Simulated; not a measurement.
# A Sn(100) slab cut from the Fd-3m phase: a line through a two-coordinate scan, part 4 of 4

One line of a two-coordinate grid on a Sn(100) slab cut from the Fd-3m phase (14 atoms in the cell): height of Sn10 above its place in the flat dimer is varied, at height of Sn9 above its place in the flat dimer = −0.522 Å.

DFT PBEsol, scalar-relativistic, plane waves, PAW. The steps go on from the part before.

### Step 9. The run at (−0.522 Å, 0.746 Å)

Input file input.yaml:

```yaml
crystal:
  lattice:
    - [9.2511606991, 0.0, 0.0]
    - [0.0, 4.6255803495, 0.0]
    - [0.0, 0.0, 20.4076949379]
  atoms:
    - { symbol: Sn, position: [0.5, 0.0, 0.2457963278] }
    - { symbol: Sn, position: [0.0, 0.0, 0.2457963278] }
    - { symbol: Sn, position: [0.75, 0.0, 0.3259322579] }
    - { symbol: Sn, position: [0.25, 0.0, 0.3259322579] }
    - { symbol: Sn, position: [0.7430292224, 0.5, 0.4078419614] }
    - { symbol: Sn, position: [0.2569825076, 0.5, 0.4041613849] }
    - { symbol: Sn, position: [-0.0015605152, 0.5, 0.4902006868] }
    - { symbol: Sn, position: [0.494798601, 0.5, 0.4922539995] }
    - { symbol: Sn, position: [0.1579780363, 0.0, 0.5259590166] }
    - { symbol: Sn, position: [0.448070161, 0.0, 0.5880924425] }
    - { symbol: H, position: [0.5092148627, 0.3035343313, 0.1962100729] }
    - { symbol: H, position: [0.5092148627, -0.3035343313, 0.1962100729] }
    - { symbol: H, position: [-0.0092148627, -0.3035343313, 0.1962100729] }
    - { symbol: H, position: [-0.0092148627, 0.3035343313, 0.1962100729] }
basis:
  ecutwfc: 420
kpoints:
  mp_grid: { grid: [3, 6, 1] }
hamiltonian:
  xc: pbesol
scf:
  occupations: { method: gaussian, width: 0.05 }
output:
  forces: true
  eigenvalues: true
relax:
  adjacent_minimum: "off"
  f_tol: 0.03
  max_steps: 30
  constraints: [{ sites: [0, 1, 2, 3, 10, 11, 12, 13] }, { sites: [8, 9], fix: z }]
efield:
  axis: 3
  dipole_correction: true
  ramp_width: 0.04
```

Command:

```bash
$ dft run input.yaml --threads 4 --pin off --max-ram 12288MiB --backend cpu --events-out ev --progress --plain --runs-dir out
```

Output:

```text
Warning: RAYON_NUM_THREADS=4 ignored (pool sized by the plan → 4); use --threads N
Engine: dft, aarch64-unknown-linux-gnu
Pseudopotentials: kind: paw
Pseudopotential: Sn, paw, valence charge 14, recommended cutoff 420 eV (normal), Sn.paw
Pseudopotential: H, paw, valence charge 1, recommended cutoff 420 eV (normal), H.paw
Functional definition: PBEsol
  exchange = pbesol_x
  correlation = pbesol_c
Crystal: 14 atoms, lattice volume = 873.286 Å³
Basis set: ecut = 420 eV, 17101 PW (Γ), exchange–correlation on 128×64×288 points (8 copies of the dense FFT grid, shifted against one another)
Bands: 87, of which v1, the nominal top of the filled ones, is band 72 counted from 1 (71 counted from 0)
Symmetry: 2 space group operations
Space group: Pm (ITA 6), of the structure as read, at distance tolerance 9.6e-5 Å
k-points: 8 of 18 (time reversal used)
Non-local potential: Sn, projectors of the file, l = 0: 2, l = 1: 2, l = 2: 2, l = 3: 2
Non-local potential: H, projectors of the file, l = 0: 2, l = 1: 1
PAW form: soft (Blöchl's): semilocal exchange-correlation on the pseudo side does not see the compensation charge
PAW frozen core: Sn, regenerated for the run's functional, and the local potential with it (the file was generated under x = pbe(κ = 0.804, μ = 0.2195149727645171), c = pbe(β = 0.06672455060314922))
PAW one-centre angular grid: Sn, 590 points (default); XC on 64 Gauss nodes
PAW one-centre angular grid: H, 110 points (default); XC on 64 Gauss nodes
Initial density: superposition of atomic densities (neutral atoms: chi_scale 0, normalization atom), corrected by the library's trained network
Initial wavefunctions: pseudopotential atomic-orbital guess
Functional: x = pbesol(κ = 0.804, μ = 0.12345679012345678), c = pbesol(β = 0.046)
SCF iter   1: F=—  HF=-59556.542078 eV  |F-HF|=—  |Δ(HF+E_count)|=         —  Δρ=2.81e-3  dr2=2.80e-1  ethr=1.77e-3  p=0.037 e·Å  D=7.66e-3 V/Å  ΔV_dip=-0.16 eV  dr2_dipole=6.20e-2  V_vac-E_F(+/−)=4.33/4.49 eV  ⟨swp⟩=7.4  Hψ=2895  notcnv=0  defer=13
efield: sawtooth ramp at fractional position 0.8722 (placed from the atoms, in the widest stretch of the axis that holds none; the zero of the levels goes with the place), width 0.0400; the density the first Hamiltonian is built on has a dipole p = 0.037 e·Å; the dipole correction subtracts the counter field D = 7.66e-3 V/Å, which shifts the + side's vacuum level by -0.16 eV against the − side's; the planar-averaged density in the ramp window peaks in size at 1.7e-5 e/Å³
preconditioner: auto → LDOS  [metal: Δε(μ)=0.042 eV  Ē_g=18.650 eV  σ=0.050 eV  W_gap=0.45  n_scr=130 (ndim 8)  ℏωp=15.1 eV  f_vac=0.539  D(μ)=4.26/eV (n_scr^D=16)  β→1.0]
SCF iter   2: F=—  HF=-59556.547183 eV  |F-HF|=—  |Δ(HF+E_count)|=   5.11e-3  Δρ=2.39e-3  dr2=2.67e-1  ethr=1.94e-4  p=0.103 e·Å  D=2.14e-2 V/Å  ΔV_dip=-0.44 eV  dr2_dipole=7.69e-2  V_vac-E_F(+/−)=4.14/4.58 eV  ⟨swp⟩=3.1  Hψ=1504  notcnv=0  defer=70
SCF iter   3: F=—  HF=-59556.499465 eV  |F-HF|=—  |Δ(HF+E_count)|=   4.77e-2  Δρ=4.72e-4  dr2=1.54e-2  ethr=1.85e-4  p=0.048 e·Å  D=9.86e-3 V/Å  ΔV_dip=-0.20 eV  dr2_dipole=7.03e-3  V_vac-E_F(+/−)=4.20/4.40 eV  ⟨swp⟩=3.2  Hψ=1294  notcnv=0  defer=70
SCF iter   4: F=—  HF=-59556.497968 eV  |F-HF|=—  |Δ(HF+E_count)|=   1.50e-3  Δρ=2.57e-4  dr2=2.11e-3  ethr=1.07e-5  p=0.072 e·Å  D=1.49e-2 V/Å  ΔV_dip=-0.30 eV  dr2_dipole=1.80e-7  V_vac-E_F(+/−)=4.17/4.48 eV  ⟨swp⟩=1.9  Hψ=949  notcnv=0  defer=70
SCF iter   5: F=—  HF=-59556.497702 eV  |F-HF|=—  |Δ(HF+E_count)|=   2.66e-4  Δρ=1.07e-4  dr2=2.63e-4  ethr=1.47e-6  p=0.068 e·Å  D=1.40e-2 V/Å  ΔV_dip=-0.29 eV  dr2_dipole=2.39e-5  V_vac-E_F(+/−)=4.16/4.45 eV  ⟨swp⟩=2.8  Hψ=1138  notcnv=0  defer=70
SCF iter   6: F=—  HF=-59556.497686 eV  |F-HF|=—  |Δ(HF+E_count)|=   1.53e-5  Δρ=5.36e-5  dr2=6.22e-5  ethr=1.82e-7  p=0.070 e·Å  D=1.46e-2 V/Å  ΔV_dip=-0.30 eV  dr2_dipole=4.94e-7  V_vac-E_F(+/−)=4.16/4.46 eV  ⟨swp⟩=2.0  Hψ=947  notcnv=0  defer=70
SCF iter   7: F=-59556.497674 eV  HF=-59556.497685 eV  |F-HF|=1.07e-5  |Δ(HF+E_count)|=   1.35e-6  Δρ=2.40e-5  dr2=1.65e-5  ethr=1.56e-8  p=0.070 e·Å  D=1.45e-2 V/Å  ΔV_dip=-0.30 eV  dr2_dipole=1.12e-7  V_vac-E_F(+/−)=4.16/4.46 eV  ⟨swp⟩=16.2  Hψ=3689  notcnv=0
SCF 1 converged in 7 iterations: F = -59556.497674 eV  dr2 = 1.65e-5
relax step   1: F+E_penalty+E_count = -59556.49767442 eV  Δ(F+E_penalty+E_count) = +0.000e0 eV  max|allowed force component| = 5.975e-1 eV/Å  Δτ_max = 0.0000 Å  (7 SCF iters, dr2 threshold 2.25e-5 eV, accepted)
[... 12 lines left out ...]
relax step   2: F+E_penalty+E_count = -59556.55255661 eV  Δ(F+E_penalty+E_count) = -5.488e-2 eV  max|allowed force component| = 2.661e-1 eV/Å  Δτ_max = 0.1991 Å  (6 SCF iters, dr2 threshold 2.23e-5 eV, accepted)
[... 10 lines left out ...]
relax step   3: F+E_penalty+E_count = -59556.56796357 eV  Δ(F+E_penalty+E_count) = -1.541e-2 eV  max|allowed force component| = 3.476e-2 eV/Å  Δτ_max = 0.0702 Å  (7 SCF iters, dr2 threshold 4.42e-6 eV, accepted)
[... 10 lines left out ...]
relax step   4: F+E_penalty+E_count = -59556.56860899 eV  Δ(F+E_penalty+E_count) = -6.454e-4 eV  max|allowed force component| = 1.433e-2 eV/Å  Δτ_max = 0.0132 Å  (7 SCF iters, accepted)
SCF converged after 7 iterations
Free energy (F): -59556.568609 eV
Harris-Foulkes:  -59556.568609 eV  (|F-HF|=1.27e-8)
Internal energy: -59556.568547 eV  (E = F + TS)
E sigma→0 (E₀):  -59556.568578 eV
Entropy (-TS):   -0.000062 eV (-0.004 meV/atom)
Fermi energy:    0.362842 eV
Dipole field:    D = 0.013551 V/Å  (p = 0.065400 e·Å, saw-weighted, corrected)
Work function:   Φ+ = 4.2392 eV   Φ− = 4.5158 eV
Levels:          The Fermi level and band energies are counted from a zero that moves with the ramp; work functions are not
--- Per-component energies (eV) ---
  E_band       = -2257.684425
  E_kinetic    = 1920.201018
  E_local      = -64870.041054  (includes V_loc(G=0)·N_el)
  E_nonlocal   = -297.326644
  E_hartree    = 32779.725953
  E_xc         = -3817.373780
  E_vxc        = -1002.359174  (∫ρ·V_xc dr)
  E_paw        = -40663.527186  (= ΣΔE_a)
  E_vpaw       = -3567.272523  (= ΣTr[D̂ρ^β])
  E_aug_tail   = -0.004369  (compensation charges beyond the density's cutoff)
  E_efield     = 0.000443  (sawtooth field / dipole correction)
  E_vefield    = -0.325205  (∫n·V_field dr)
  E_ewald      = 15388.928674
  E_core_change = 2.848398  (= ΣΔE_core)
  E_smearing   = -0.000062  (= −TS)
  E_closure    = 0.000000  (closes the sum)
  Σ components = -59556.568609   (vs F -59556.568609, Δ=0.00e0)
--- Forces (eV/Å), atoms counted from 1 ---
  atom   1  Sn     0.04224579     0.00000000     0.15500703
  atom   2  Sn    -0.09434474     0.00000000     0.20517803
  atom   3  Sn    -0.03725784     0.00000000     0.29920146
  atom   4  Sn     0.05233401     0.00000000    -0.26729927
  atom   5  Sn     0.00157386     0.00000000     0.00733622
  atom   6  Sn     0.00242693     0.00000000    -0.00023700
  atom   7  Sn     0.00665602     0.00000000    -0.01032356
  atom   8  Sn    -0.00483730     0.00000000     0.00412920
  atom   9  Sn    -0.01433471     0.00000000     0.05049236
  atom  10  Sn     0.01023444     0.00000000    -0.44566827
  atom  11  H     -0.02907078    -0.02395758    -0.00803867
  atom  12  H     -0.02907078     0.02395758    -0.00803867
  atom  13  H      0.04672251     0.01347978     0.00913130
  atom  14  H      0.04672251    -0.01347978     0.00913130
  max |Σ_I F_I| component: 1.45e-6 eV/Å
--- Band table (eV; the first three rows and the last of 8) ---
  k-point 0: bands = ["-21.3337", "-21.2897", "-21.2521", "-21.2415", "-21.2083", "-21.0466", "-21.0385", "-21.0382", "-21.0028", "-20.9947", "-20.9784", "-20.9640", "-20.9598", "-20.9266", "-20.9261", "-20.9239", "-20.9070", "-20.8862", "-20.8448", "-20.8228", "-20.8215", "-20.8074", "-20.7912", "-20.7819", "-20.7772", "-20.7548", "-20.7539", "-20.7383", "-20.7308", "-20.7230", "-20.7221", "-20.7059", "-20.6875", "-20.6800", "-20.6771", "-20.6673", "-20.6623", "-20.6396", "-20.6382", "-20.6300", "-20.6126", "-20.6083", "-20.5957", "-20.5946", "-20.5860", "-20.5805", "-20.5721", "-20.5428", "-20.5269", "-20.4611", "-9.6970", "-8.9037", "-8.2829", "-7.8939", "-7.7658", "-7.3576", "-5.6431", "-5.2716", "-4.1268", "-3.5039", "-2.9904", "-2.1317", "-1.8034", "-1.6250", "-1.5195", "-1.3975", "-0.7959", "-0.6977", "-0.4510", "-0.3533", "-0.0870", "0.1192", "0.5912", "0.9714", "1.4153", "1.4549", "1.5892", "2.1151", "2.7065", "3.0588", "3.2382", "3.3839", "3.4601", "3.7004", "3.7274", "4.1854", "4.4870"]
[... 3 lines left out ...]
--- Relaxed structure (4 steps of the walk, 4 accepted, 0 SCFs on fresh bases) ---
  F+E_penalty+E_count = -59556.56860899 eV   max|allowed force component| = 1.433e-2 eV/Å
  atoms:
    - { symbol: Sn, position: [0.49999999999999994, 0.0, 0.24579632780000002] }
    - { symbol: Sn, position: [0.0, 0.0, 0.24579632780000002] }
    - { symbol: Sn, position: [0.75, 0.0, 0.3259322579] }
    - { symbol: Sn, position: [0.24999999999999997, 0.0, 0.3259322579] }
    - { symbol: Sn, position: [0.7378227430561668, 0.49999999999999994, 0.40973985163461607] }
    - { symbol: Sn, position: [0.2644351207155344, 0.49999999999999994, 0.4054793923043262] }
    - { symbol: Sn, position: [-2.676133900938774e-5, 0.49999999999999994, 0.48818991533519596] }
    - { symbol: Sn, position: [0.49311063499446006, 0.49999999999999994, 0.5008017596777155] }
    - { symbol: Sn, position: [0.15765008081376944, 0.0, 0.5259590166] }
    - { symbol: Sn, position: [0.43880919214263125, 0.0, 0.5880924425] }
    - { symbol: H, position: [0.5092148627, 0.3035343313, 0.1962100729] }
    - { symbol: H, position: [0.5092148627, -0.3035343313, 0.1962100729] }
    - { symbol: H, position: [-0.0092148627, -0.3035343313, 0.1962100729] }
    - { symbol: H, position: [-0.0092148627, 0.3035343313, 0.1962100729] }
```

Run time: 84 s. Hardware: 4 threads of Arm Neoverse V1, shared host; peak memory 1.8 GiB.

Step by step:

| step | E - E(step 1) (eV/cell) | largest force component (eV/Å) |
| --- | --- | --- |
| 1 | 0.0000 | 0.5975 |
| 2 | -0.0549 | 0.2661 |
| 3 | -0.0703 | 0.0348 |
| 4 | -0.0709 | 0.0143 |

Step 1 is the start.

Read from this run: gap on the mesh 0.21 eV (a mesh can miss band crossings, so it may be none); dipole along +c 0.065 e·Å per cell.

### Step 10. Results

This closing draws on all 4 parts.

| height of Sn10 above its place in the flat dimer (Å) | step | energy (eV) | slope (eV per Å) | band gap on the k-mesh (eV) | dipole moment (e·Å) |
| --- | --- | --- | --- | --- | --- |
| −0.771 | – | 0.69 | 0.07 | 0.00 | 0.084 |
| −0.522 | 3 | 0.70 | −0.92 | 0.00 | 0.090 |
| −0.261 | 4 | 0.46 | −0.91 | 0.00 | 0.076 |
| 0.000 | 5 | 0.22 | −0.85 | 0.15 | 0.043 |
| 0.249 | 7 | 0.06 | −0.45 | 0.34 | 0.048 |
| 0.497 | 8 | 0.00 | 0.00 | 0.42 | 0.055 |
| 0.746 | 9 | 0.05 | 0.45 | 0.21 | 0.065 |

Energies count from the lowest point of the line. Rows without a step come from runs not printed here or follow by symmetry. Slopes come from the forces (and the stress, where the cell changes), not from differences of energies.

```
                                            run       outcome
step 6, run with no relaxation (against step 5)  0.0 meV/atom
```

The lowest point of the line is at 0.497 Å. A fit to energies and slopes at the lowest point and its two neighbours puts the minimum at 0.4987 Å, with a curvature of about 1.8 eV per Å². The highest point computed, at −0.522 Å, lies 0.70 eV above the lowest. The gap on the mesh reads zero on part of the line; semilocal functionals close small gaps early. This is one cut through a surface in two coordinates; it holds the lowest point sampled, which need not be a minimum. The gap on the mesh closes on part of the grid.
